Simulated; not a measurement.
Program: an electronic-structure code.

Input file:

```yaml
crystal:
  lattice:
    - [7.060087541, 0.0601478638, 0.051259888]
    - [0.9965706048, 7.3283397939, 0.0942375606]
    - [1.3857668326, 0.8024580836, 8.0547294643]
  atoms:
    - { symbol: Na, position: [0.49276377, 0.44791425, 0.28662081] }
    - { symbol: Na, position: [0.51209243, 0.65491396, 0.76981029] }
    - { symbol: Sr, position: [0.03419004, 0.72592691, 0.57715661] }
    - { symbol: Sr, position: [0.9935797, 0.32443445, 0.33289326] }
    - { symbol: P, position: [0.83582377, 0.82589235, 0.2426287] }
    - { symbol: P, position: [0.20802808, 0.23544569, 0.71872414] }
    - { symbol: P, position: [0.84133054, 0.32680387, 0.92705004] }
    - { symbol: P, position: [0.16182253, 0.73651107, 0.04025652] }
    - { symbol: P, position: [0.65265663, 0.13351987, 0.69533057] }
    - { symbol: P, position: [0.36421509, 0.92111655, 0.26295599] }
    - { symbol: O, position: [0.1136946, 0.13023314, 0.61087601] }
    - { symbol: O, position: [0.93505993, 0.91820323, 0.33750712] }
    - { symbol: O, position: [0.37250254, 0.08624091, 0.76944598] }
    - { symbol: O, position: [0.60744473, 0.92604433, 0.21902615] }
    - { symbol: O, position: [0.23202379, 0.43426001, 0.62405888] }
    - { symbol: O, position: [0.82241323, 0.63316586, 0.34714188] }
    - { symbol: O, position: [0.06854402, 0.28114021, 0.89991071] }
    - { symbol: O, position: [0.92953776, 0.82726962, 0.0617119] }
    - { symbol: O, position: [0.77850516, 0.3077205, 0.12205229] }
    - { symbol: O, position: [0.21221056, 0.79164798, 0.86146121] }
    - { symbol: O, position: [0.78906046, 0.518229, 0.83807944] }
    - { symbol: O, position: [0.15103346, 0.5479519, 0.13422058] }
    - { symbol: O, position: [0.73821494, 0.16757131, 0.85616668] }
    - { symbol: O, position: [0.28351202, 0.84410159, 0.13120968] }
    - { symbol: O, position: [0.67275523, 0.28075579, 0.54955059] }
    - { symbol: O, position: [0.35420018, 0.78016413, 0.41373041] }
    - { symbol: O, position: [0.73272039, 0.94613343, 0.69436725] }
    - { symbol: O, position: [0.26718083, 0.11955567, 0.2735786] }
basis:
  ecutwfc: 420.0
kpoints:
  mp_grid: { grid: [1, 1, 1] }
hamiltonian:
  xc: pbesol
scf:
  occupations: { method: fermi_dirac, width: 0.05 }
  lower_state_search: "off"
  max_iter: 89
md:
  timestep: 1
  n_steps: 25
  ensemble: nve
  temperature: 2400.0
  initial_velocities: maxwell_boltzmann
  seed: 861013
  friction: 0.02
  temperature_schedule: [{ n_steps: 10, end_temperature: 100.0 }]
```

Launched with:

```bash
$ dft run input.yaml --threads 1 --pin off --max-ram 3072MiB --backend cpu --events-out ev --progress --plain --runs-dir out
```

Question: What happens when this is run?

Answer: The input was rejected before any iteration.

```
Error: invalid value for `md.friction`: only applies to ensemble: nvt_langevin or npt_langevin — drop it or switch ensemble
```

Cost: the PBEsol dynamics run behind this (28 atoms in its input) lasted 0.03 s of wall time on one thread of Intel Xeon Platinum 8375C (Ice Lake). The host was shared with other jobs. The program was a development build.
